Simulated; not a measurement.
# interstitial Cu in MgO: molecular dynamics, part 2 of 2

Aim: see whether the interstitial stays in its void or moves on. The start is relaxed first. Runs: 180 steps of 1.5 fs at constant energy, with velocities drawn for 1800 K; 300 steps of 1 fs at constant energy, with velocities drawn for 1260 K. The host cell (Fm-3m) has 16 atoms, cell charge +1; the extra atom is the last.

DFT PBE, plane waves, PAW, scalar-relativistic, no spin polarisation. The steps go on from the part before.

**7. Snapshots as a file**

Positions (Å) and forces (eV/Å):

```xyz
17
Lattice="0.000 4.017 4.017 4.017 0.000 4.017 4.017 4.017 0.000" Properties=species:S:1:pos:R:3:forces:R:3 pbc="T T T" time_fs=45.0 T=866 dE=1.9413
Mg    0.084   -0.009    0.061   -1.722    1.479   -0.308
O     1.958    2.045    2.003    0.991    0.137   -0.145
Mg    2.123    2.190    0.106   -1.591   -2.420   -0.939
O     4.040    4.060    2.091   -0.723   -0.913   -1.285
Mg    1.856   -0.007    2.030    0.869    2.543    1.228
O     4.215    1.994    4.052    0.665   -0.812   -0.704
Mg    4.008    1.907    2.149   -0.473    0.484   -0.975
O     6.113    4.122    3.997    0.603   -0.660    0.423
Mg    0.051    1.923    2.182   -0.114    0.565    0.047
O     1.876    4.202    3.941    2.464   -1.066    0.802
Mg    2.135    4.091    1.999   -1.867   -0.980    0.719
O     3.931    6.129    4.148    1.230   -1.759   -0.456
Mg    1.687    1.901    3.778    1.026    0.218    1.372
O     4.000    4.042    6.150    0.230   -1.104   -1.260
Mg    4.305    3.965    3.881   -0.975    2.201    1.619
O     5.944    5.941    6.072    0.393    1.612    0.460
Cu    2.962    2.937    4.860   -1.007    0.474   -0.599
17
Lattice="0.000 4.017 4.017 4.017 0.000 4.017 4.017 4.017 0.000" Properties=species:S:1:pos:R:3:forces:R:3 pbc="T T T" time_fs=90.0 T=687 dE=2.3164
Mg   -0.021    0.024    0.058   -0.855    1.441   -0.544
O     2.012    2.082    2.054    0.534   -0.320   -0.867
Mg    2.021    1.893   -0.044   -0.947    2.138    1.891
O     4.125    4.170    2.084   -0.852   -2.934   -0.803
Mg    2.095    0.227    2.168   -0.613   -0.841   -0.328
O     3.945    1.968    3.804    1.870   -1.302   -0.423
Mg    4.165    2.193    1.885   -2.159   -0.880    2.403
O     5.973    3.880    4.119    1.375    0.205   -0.512
Mg    0.102    1.887    2.151    0.942    3.031    0.597
O     1.789    4.085    3.942    2.876   -0.357    1.485
Mg    1.980    4.040    2.081    0.690   -0.900   -0.450
O     3.994    6.231    4.068    0.176   -3.955   -0.917
Mg    1.852    1.659    3.921   -0.120    2.484   -0.582
O     4.101    4.006    6.051   -1.364    1.184   -0.445
Mg    4.147    4.144    3.954   -0.334    0.411   -0.273
O     5.996    6.027    6.138    0.291   -1.004   -0.400
Cu    2.962    2.918    4.912   -1.507    1.601    0.170
17
Lattice="0.000 4.017 4.017 4.017 0.000 4.017 4.017 4.017 0.000" Properties=species:S:1:pos:R:3:forces:R:3 pbc="T T T" time_fs=135.0 T=814 dE=2.0504
Mg    0.084   -0.046   -0.090   -1.377    2.044    1.163
O     2.084    2.029    2.064    0.298   -1.028   -1.320
Mg    2.018    2.030   -0.083    1.399    0.833    2.158
O     3.934    3.948    1.828   -0.740    0.785    1.823
Mg    1.652    0.029    2.163    3.227    0.741   -1.032
O     4.232    1.997    4.186   -1.191   -0.820   -2.964
Mg    3.975    1.859    2.007    0.091    0.868   -0.006
O     6.061    4.131    3.998   -0.721   -1.286   -0.124
Mg    0.232    2.013    2.134    0.964   -2.440    0.378
O     2.022    4.131    3.898    0.497   -1.052    1.068
Mg    2.016    4.021    1.988    1.041    0.321   -1.552
O     4.013    6.124    3.998   -0.395   -2.289    0.269
Mg    1.877    1.969    3.881   -0.295   -1.257    0.288
O     4.192    3.972    6.072   -0.747    1.474   -0.136
Mg    4.036    4.132    3.750    0.301    0.274    1.410
O     5.893    5.989    6.125   -0.294    0.034   -1.125
Cu    3.010    2.973    5.098   -2.059    2.797   -0.299
17
Lattice="0.000 4.017 4.017 4.017 0.000 4.017 4.017 4.017 0.000" Properties=species:S:1:pos:R:3:forces:R:3 pbc="T T T" time_fs=180.0 T=867 dE=1.9419
Mg   -0.050    0.054    0.000    0.733   -0.759   -0.850
O     1.965    2.113    1.881    0.452   -2.250    0.285
Mg    1.989    1.919   -0.076    0.427    0.301   -0.743
O     4.012    3.839    1.893   -1.220    2.919    1.121
Mg    1.723    0.162    2.108    1.418    1.113   -0.268
O     3.885    2.020    3.911    1.865   -0.439    0.016
Mg    3.961    2.038    1.937    0.678   -2.405   -0.462
O     6.142    3.867    3.916   -1.508    1.061    0.402
Mg    0.128    1.909    2.099    0.972   -3.207    0.939
O     1.882    4.053    3.906    1.038   -1.099    1.536
Mg    2.047    3.997    1.961    0.203   -0.322   -0.074
O     4.059    5.828    3.900   -0.702    1.835    1.593
Mg    1.936    2.009    3.835   -0.397   -0.689    0.365
O     4.173    4.139    6.157   -0.598   -0.126   -1.194
Mg    4.263    4.021    3.966   -0.237    0.039   -1.327
O     5.976    5.809    5.954   -0.193    2.016    0.096
Cu    3.053    3.098    5.231   -2.930    2.009   -1.436
17
Lattice="0.000 4.017 4.017 4.017 0.000 4.017 4.017 4.017 0.000" Properties=species:S:1:pos:R:3:forces:R:3 pbc="T T T" time_fs=225.0 T=850 dE=1.9808
Mg   -0.048   -0.030   -0.093    1.338   -0.924    0.398
O     2.091    2.138    1.975   -1.476   -3.696    0.081
Mg    2.069    2.044    0.002   -1.303   -1.538   -0.885
O     4.036    3.820    2.023   -0.352    4.265   -1.253
Mg    1.843    0.241    2.171   -0.739    0.476   -0.532
O     4.007    1.904    3.889    0.366    0.571    1.934
Mg    4.039    2.054    1.986    0.236   -3.014   -0.847
O     6.038    3.986    4.015   -0.064   -0.891   -0.322
Mg    0.023    1.798    2.037    2.282   -1.829    0.746
O     1.859    4.019    3.860    1.594    0.177    1.933
Mg    2.011    3.940    1.955    0.750    1.700    0.830
O     3.992    5.934    3.886    0.715    0.995    1.326
Mg    2.009    1.796    3.998   -2.033    1.903   -1.483
O     4.205    4.058    6.025   -0.803    1.494    0.463
Mg    4.068    4.069    3.901    2.031    1.269   -2.262
O     5.951    5.944    6.000    0.625   -0.710    0.549
Cu    3.026    3.139    5.144   -3.167   -0.248   -0.677
17
Lattice="0.000 4.017 4.017 4.017 0.000 4.017 4.017 4.017 0.000" Properties=species:S:1:pos:R:3:forces:R:3 pbc="T T T" time_fs=270.0 T=921 dE=1.8292
Mg    0.126   -0.021   -0.045   -1.270    0.637    1.151
O     2.162    1.964    1.991   -2.046   -0.640   -0.071
Mg    2.031    2.016    0.013    1.670   -0.279    0.732
O     3.986    3.983    2.004   -0.445    1.261   -2.029
Mg    1.757   -0.029    2.283    1.916    1.661   -1.059
O     4.226    1.965    3.990   -2.293    0.027    0.589
Mg    4.040    1.949    2.068    0.150   -0.530   -0.967
O     5.994    4.125    4.106    0.758   -1.759   -0.561
Mg    0.206    2.047    2.059    0.700   -3.426    1.378
O     2.048    4.073    3.828   -0.835    0.306    0.074
Mg    2.004    4.002    1.957    1.169    0.888   -0.084
O     3.948    6.098    4.137    1.674   -1.199   -2.065
Mg    1.865    1.886    3.815   -0.714    0.439    0.540
O     4.126    3.916    6.046    0.376    2.433    1.063
Mg    4.083    4.070    3.785   -0.058    1.991    2.130
O     5.958    6.083    6.156   -0.096   -1.955    0.034
Cu    2.920    3.035    5.004   -0.657    0.145   -0.856
```

Reading of run 1. The temperature starts at 1800 K and averages 883 K in the second half, where it ranges from 632 to 1107 K; a mean near half the start is what vibrations about a minimum give, since they share energy equally between motion and strain. The total energy strays from its start by at most 1.29 meV/atom, 1.2 % of the mean kinetic energy, so a step of 1.5 fs is short enough over this time. No atom gets farther than 0.30 Å from its start, with the drift of the whole removed, against a typical distance of 1.9 Å between sites at the start. The interstitial Cu17 strays up to 0.29 Å from where this run began and ends 0.12 Å from it (the host's drift taken out), so it has kept its site.

**8. Run 2**

300 steps of 1 fs at constant energy, with velocities drawn for 1260 K, starting from the last frame of an earlier run, with new velocities.

input.yaml

```yaml
crystal:
  lattice:
    - [0.0, 4.017, 4.017]
    - [4.017, 0.0, 4.017]
    - [4.017, 4.017, 0.0]
  atoms:
    - { symbol: Mg, position: [-0.02399767, 0.01267362, 0.01871704] }
    - { symbol: O, position: [0.22317084, 0.27242007, 0.26574828] }
    - { symbol: Mg, position: [-0.00024364, 0.00352373, 0.50219936] }
    - { symbol: O, position: [0.24905263, 0.24985644, 0.7423972] }
    - { symbol: Mg, position: [0.06179759, 0.50652752, -0.06914659] }
    - { symbol: O, position: [0.21519615, 0.77807509, 0.27389759] }
    - { symbol: Mg, position: [-0.00277151, 0.5176812, 0.48796853] }
    - { symbol: O, position: [0.27851726, 0.74370762, 0.74849848] }
    - { symbol: Mg, position: [0.48546032, 0.02713683, 0.02419534] }
    - { symbol: O, position: [0.7286232, 0.22446258, 0.28540901] }
    - { symbol: Mg, position: [0.49222106, -0.00505626, 0.50397915] }
    - { symbol: O, position: [0.78252115, 0.2474277, 0.73543995] }
    - { symbol: Mg, position: [0.47750262, 0.47227899, -0.0079669] }
    - { symbol: O, position: [0.72655591, 0.778675, 0.24839513] }
    - { symbol: Mg, position: [0.46952042, 0.47281175, 0.5435709] }
    - { symbol: O, position: [0.78192384, 0.75066585, 0.73250913] }
    - { symbol: Cu, position: [0.63716323, 0.60852658, 0.11837565] }
total_charge: 1
basis:
  ecutwfc: 420.0
kpoints:
  mp_grid: { grid: [2, 2, 2] }
hamiltonian:
  xc: pbe
  pseudopotentials: { kind: paw, paw: { folder: soft_1 } }
scf:
  occupations: { method: fermi_dirac, width: 0.05 }
  lower_state_search: "off"
md:
  timestep: 1
  n_steps: 300
  ensemble: nve
  temperature: 1260.0
  initial_velocities: maxwell_boltzmann
  seed: 18743
```

The run is started by

```bash
$ dft run input.yaml --threads 1 --pin off --max-ram 3072MiB --backend cpu --events-out ev --progress --plain --runs-dir out
```

The program printed, cut to the lines that bear on the results:

```text
Warning: md: disabling space-group detection — thermal motion breaks the input geometry's symmetry, so no spatial operation reduces the k-mesh or symmetrises the density; time reversal is kept, so that k and −k are solved as one point where they differ and the mesh holds both, and exact [...]
Warning: RAYON_NUM_THREADS=1 ignored (pool sized by the plan → 1); use --threads N
[...]
Pseudopotentials: kind: paw
Pseudopotential: Mg, paw, valence charge 10, recommended cutoff 420 eV (normal), <dir>
Pseudopotential: O, paw, valence charge 6, recommended cutoff 420 eV (normal), <dir>
[...]
md step     8: t =     8.00 fs  T =  1012.6 K  F+E_penalty+E_count = -26575.23149262 eV  E_kin = 2.094306 eV  conserved = -26573.13718622 eV  (3 SCF iters)
[...]
md step    12: t =    12.00 fs  T =   997.4 K  F+E_penalty+E_count = -26575.19986671 eV  E_kin = 2.062755 eV  conserved = -26573.13711159 eV  (3 SCF iters)
[...]
md step    14: t =    14.00 fs  T =  1057.2 K  F+E_penalty+E_count = -26575.32388677 eV  E_kin = 2.186459 eV  conserved = -26573.13742823 eV  (3 SCF iters)
md step    15: t =    15.00 fs  T =  1100.0 K  F+E_penalty+E_count = -26575.41254077 eV  E_kin = 2.274930 eV  conserved = -26573.13761107 eV  (4 SCF iters)
```

**9. The log goes on: dynamics from the last frame of the run before**

Output, continued, cut to the lines that bear on the results:

```text
md step    16: t =    16.00 fs  T =  1149.0 K  F+E_penalty+E_count = -26575.51420844 eV  E_kin = 2.376371 eV  conserved = -26573.13783775 eV  (3 SCF iters)
[...]
md step    30: t =    30.00 fs  T =  1072.9 K  F+E_penalty+E_count = -26575.35644993 eV  E_kin = 2.219025 eV  conserved = -26573.13742514 eV  (8 SCF iters)
[...]
  atom   4  O      2.80970684     0.03591924     2.87887957
  atom   5  Mg     0.97717099     0.78868718    -0.78289927
  atom   6  O      2.16717119    -0.96022235    -1.14157387
  atom   7  Mg    -1.41116748    -2.89825305    -0.92268223
  atom   8  O      0.60787348    -2.56527703     1.21392038
[...]
--- MD trajectory: 300 steps, t = 0.0 → 300.0 fs ---
  final state: T = 1030.6 K   F+E_penalty+E_count = -26575.26911522 eV   E_kin = 2.131349 eV
  conserved energy: peak-to-peak 5.935e-3 eV (3.491e-4 eV/atom) over 300.0 fs
```

Wall time 16 min (1 thread of Arm Neoverse V2, shared host); peak memory 0.48 GiB.

**10. What the atoms did**

One step in 22; energies are changes from step 0; msd is the mean square displacement from the start, the centre of mass held:

```csv
time (fs),T (K),potential energy change (meV/atom),total energy change (meV/atom),msd O (Å²),msd Cu (Å²),msd Mg (Å²)
0.0,1260,0.0,0.00,0.000,0.000,0.000
22.0,1418,-19.3,-0.01,0.029,0.018,0.041
44.0,1309,-6.0,-0.03,0.078,0.113,0.072
66.0,1040,26.8,-0.03,0.065,0.167,0.109
88.0,1150,13.4,0.06,0.076,0.180,0.067
110.0,1097,19.8,0.06,0.038,0.118,0.041
132.0,1149,13.6,0.07,0.032,0.050,0.027
154.0,1187,9.0,0.06,0.032,0.007,0.029
176.0,1357,-11.7,0.02,0.056,0.023,0.038
198.0,1035,27.5,0.06,0.034,0.086,0.056
220.0,985,33.5,0.01,0.053,0.055,0.047
242.0,1189,8.8,0.08,0.033,0.047,0.027
264.0,1202,7.1,0.03,0.037,0.011,0.029
286.0,1408,-17.9,0.01,0.054,0.045,0.031
300.0,1031,28.0,0.13,0.053,0.105,0.033
```

time (fs), T (K) and a bar:
```
      0.0       1260 #######################
     13.0       1022 ##########
     26.0       1349 ############################
     39.0       1035 ###########
     52.0        941 ######
     65.0       1057 ############
     78.0        944 ######
     91.0       1013 ##########
    104.0       1126 ################
    117.0        967 #######
    130.0       1235 #####################
    143.0       1128 ################
    157.0        972 #######
    170.0       1268 #######################
    183.0       1106 ###############
    196.0        967 #######
    209.0        861 ##
    222.0        914 ####
    235.0       1140 ################
    248.0       1091 ##############
    261.0       1318 ##########################
    274.0        832 
    287.0       1395 ##############################
    300.0       1031 ###########
```

Maxima of the velocity power spectrum (cm⁻¹, relative height; resolution about 220 cm⁻¹): 250 (47), 670 (100).

**11. Snapshots as a file**

Positions (Å) and forces (eV/Å):

```xyz
17
Lattice="0.000 4.017 4.017 4.017 0.000 4.017 4.017 4.017 0.000" Properties=species:S:1:pos:R:3:forces:R:3 pbc="T T T" time_fs=50.0 T=1109 dE=0.3137
Mg   -0.140    0.033   -0.023    2.097    0.036   -1.053
O     1.880    2.112    1.924    0.055   -1.177   -0.409
Mg    1.872    2.040   -0.114    0.895   -0.478    0.044
O     4.140    3.908    2.077   -2.768    0.156   -2.027
Mg    1.892    0.215    1.996    1.800    0.280   -0.786
O     4.003    1.950    3.808   -0.626    0.388    1.631
Mg    3.991    2.132    1.955   -0.085   -1.229   -1.170
O     5.987    4.001    3.900    1.270   -0.013    0.712
Mg    0.005    1.601    2.312   -0.096    2.669   -2.323
O     2.074    4.117    4.026   -0.725   -0.413   -1.304
Mg    1.979    3.933    1.976   -1.022    1.936    0.502
O     4.006    6.141    3.988   -0.538   -0.014    1.329
Mg    1.926    1.918    3.791    0.695    1.681    1.703
O     4.057    4.361    6.000   -0.512   -3.341   -0.158
Mg    4.189    4.180    3.928   -2.254   -1.075    2.643
O     5.929    5.888    5.847   -0.215   -1.252    1.913
Cu    3.166    2.917    5.222    2.030    1.845   -1.247
17
Lattice="0.000 4.017 4.017 4.017 0.000 4.017 4.017 4.017 0.000" Properties=species:S:1:pos:R:3:forces:R:3 pbc="T T T" time_fs=100.0 T=1085 dE=0.3633
Mg   -0.064   -0.010    0.045    0.587    0.373   -3.481
O     2.000    2.144    1.957   -0.138   -1.385    0.525
Mg    2.005    2.093    0.058   -0.592   -1.749   -2.388
O     3.887    3.928    1.913    0.487    0.961   -1.005
Mg    1.873    0.096    2.019    1.099    0.531   -0.502
O     4.000    1.962    3.853    0.191   -0.205    1.472
Mg    3.913    2.081    2.004    0.951   -2.018   -0.896
O     5.920    4.061    3.904    1.182   -0.089    0.870
Mg    0.269    1.643    2.167   -1.395    3.049   -0.779
O     1.878    4.019    4.007    1.154    0.610   -0.373
Mg    1.995    4.053    1.821   -3.037    1.524    2.746
O     4.019    6.002    3.967   -2.149    0.190    0.389
Mg    1.813    1.932    3.974    2.024    1.749    0.037
O     3.982    4.250    6.081    1.135    0.035    0.733
Mg    4.082    4.069    3.679   -2.263   -0.890    4.242
O     5.852    6.170    6.089    0.016   -2.330    0.026
Cu    3.236    2.938    5.192    0.749   -0.356   -1.618
17
Lattice="0.000 4.017 4.017 4.017 0.000 4.017 4.017 4.017 0.000" Properties=species:S:1:pos:R:3:forces:R:3 pbc="T T T" time_fs=150.0 T=1365 dE=-0.2165
Mg   -0.051   -0.018    0.073    0.173    1.891   -1.235
O     2.090    1.949    1.965   -0.026   -0.847   -0.149
Mg    1.972    2.063   -0.068    0.139   -1.698    0.741
O     3.941    4.042    2.004    2.053    0.795    0.001
Mg    1.803    0.054    2.189    0.657    0.149   -0.646
O     4.051    1.963    3.831   -0.037   -0.544    1.933
Mg    4.081    1.945    1.991   -1.031    0.208   -0.448
O     5.900    3.996    4.112    2.181   -0.284   -0.962
Mg    0.261    2.086    2.122   -0.448   -1.722    0.640
O     1.861    3.891    3.872    0.233    2.156    1.394
Mg    2.141    3.865    2.073   -2.327    1.971   -1.332
O     4.025    6.167    4.050   -1.093   -2.086   -0.699
Mg    1.886    1.844    3.938    0.152   -0.422   -0.781
O     4.137    4.061    6.029   -0.426   -0.363    0.621
Mg    4.112    4.275    3.870   -1.788   -0.520    0.710
O     5.951    5.927    6.068    1.093    0.240   -0.070
Cu    3.009    3.014    4.990    0.496    1.076    0.283
17
Lattice="0.000 4.017 4.017 4.017 0.000 4.017 4.017 4.017 0.000" Properties=species:S:1:pos:R:3:forces:R:3 pbc="T T T" time_fs=200.0 T=1088 dE=0.3546
Mg    0.090   -0.120    0.022   -0.514    1.337    0.218
O     2.057    2.165    2.049   -0.541   -2.644   -0.721
Mg    2.133    2.039    0.040    0.037   -0.977    0.880
O     3.969    3.929    2.020    2.012    1.373    1.234
Mg    1.974    0.125    2.241   -0.821    0.779   -0.564
O     4.216    1.997    4.061   -1.617   -0.714    0.081
Mg    4.071    2.037    2.078   -0.612   -0.847   -0.005
O     6.168    3.959    4.124    0.626    0.408   -0.944
Mg   -0.046    1.812    2.112    1.534    1.166   -0.138
O     1.895    4.182    3.864   -1.113    2.865    0.112
Mg    1.978    4.120    2.095    0.575   -2.779   -1.689
O     4.151    6.013    4.148   -1.147   -1.585   -1.779
Mg    1.974    1.777    3.829   -1.660   -2.380   -0.853
O     4.026    3.980    6.017   -0.438    0.334    1.218
Mg    4.348    3.965    4.064   -0.098    1.988   -1.300
O     5.987    5.921    6.056    1.224    2.442    0.354
Cu    2.758    3.113    4.775    2.553   -0.765    3.894
17
Lattice="0.000 4.017 4.017 4.017 0.000 4.017 4.017 4.017 0.000" Properties=species:S:1:pos:R:3:forces:R:3 pbc="T T T" time_fs=250.0 T=1096 dE=0.3424
Mg    0.096    0.035    0.073   -1.597   -1.949   -1.464
O     2.097    2.068    2.080   -0.864   -2.030   -0.608
Mg    1.964    1.923    0.012    1.522    2.760    1.605
O     3.959    3.913    1.901    3.094    1.340    2.951
Mg    1.974    0.083    2.260   -0.701    1.279   -0.525
O     4.018    1.863    4.020    0.562    1.740    0.061
Mg    4.112    1.948    2.072   -1.455   -0.159   -0.977
O     6.017    4.040    4.066    0.856   -3.212    0.572
Mg    0.082    1.996    2.093    1.202   -1.199    0.798
O     1.922    4.159    3.821    0.435   -0.716    2.621
Mg    2.123    4.037    2.088   -1.117   -2.228   -3.194
O     4.042    6.110    4.054   -1.357   -1.716   -0.293
Mg    1.817    1.764    3.983    0.207    1.083   -1.130
O     4.187    3.954    6.031   -1.799    0.761   -0.033
Mg    4.171    4.078    3.872    1.052    2.027   -1.283
O     6.038    5.870    6.117    0.522    3.050   -0.942
Cu    2.876    3.114    4.849   -0.562   -0.831    1.840
17
Lattice="0.000 4.017 4.017 4.017 0.000 4.017 4.017 4.017 0.000" Properties=species:S:1:pos:R:3:forces:R:3 pbc="T T T" time_fs=300.0 T=1031 dE=0.4767
Mg    0.018    0.057    0.020   -1.527   -0.861   -2.506
O     2.031    2.059    1.940   -0.407   -1.174   -0.618
Mg    1.928    1.877   -0.100    1.050    1.876    3.022
O     3.796    4.037    1.828    2.810    0.036    2.879
Mg    1.833    0.027    2.134    0.977    0.789   -0.783
O     3.928    1.961    3.877    2.167   -0.960   -1.142
Mg    4.034    2.177    1.981   -1.411   -2.898   -0.923
O     5.906    4.156    3.955    0.608   -2.565    1.214
Mg    0.206    1.786    2.072    1.177   -0.929    3.030
O     2.003    3.935    4.005   -0.979    1.513   -0.123
Mg    1.941    3.982    2.034   -1.542    0.320   -1.412
O     4.012    6.146    3.984   -0.923   -1.355   -0.249
Mg    1.887    1.953    3.903   -0.192    0.270   -0.440
O     3.977    4.155    6.121    1.058    1.541    0.675
Mg    4.066    4.175    3.871   -0.136    1.827   -0.709
O     5.924    5.917    6.162    0.375    1.416   -2.737
Cu    3.215    2.951    5.110   -3.106    1.155    0.823
```

On run 2: The temperature starts at 1260 K and averages 1081 K in the second half, where it ranges from 788 to 1408 K. The total energy strays from its start by at most 0.29 meV/atom, 0.2 % of the mean kinetic energy, so a step of 1 fs is short enough over this time. The farthest move is 0.59 Å against a mean nearest distance of 1.8 Å: a large displacement, and the run is too short to tell whether atoms leave their places. The interstitial Cu17 strays up to 0.54 Å from where this run began and ends 0.40 Å from it (the host's drift taken out), so it has kept its site.

**12. Summary of results**

What follows sums up all 2 parts.

```
                                    quantity                                     value
                     relaxation of the start                   4 moves, 7.006 eV lower
                               run 1: length                       180 steps of 1.5 fs
     run 1: temperature, first and last step                            1800 and 921 K
             run 1: temperature, second half            mean 883 K, from 632 to 1107 K
        run 1: potential energy, second half  +112 meV/atom from this run's first step
   run 1: largest change of the total energy                             1.29 meV/atom
run 1: mean square displacement, second half            Cu 0.036, O 0.021, Mg 0.021 Å²
                               run 2: length                         300 steps of 1 fs
     run 2: temperature, first and last step                           1260 and 1031 K
             run 2: temperature, second half           mean 1081 K, from 788 to 1408 K
        run 2: potential energy, second half   +22 meV/atom from this run's first step
   run 2: largest change of the total energy                             0.29 meV/atom
run 2: mean square displacement, second half            O 0.044, Cu 0.042, Mg 0.038 Å²
```

Mean temperatures of the second halves: 883 K, 1081 K. In the last run: the interstitial Cu17 strays up to 0.54 Å from where this run began and ends 0.40 Å from it (the host's drift taken out), so it has kept its site. A run of 300 fs with 17 atoms shows the motion but fixes no equilibrium value. The charged cell sits in a uniform background, with no correction for images.
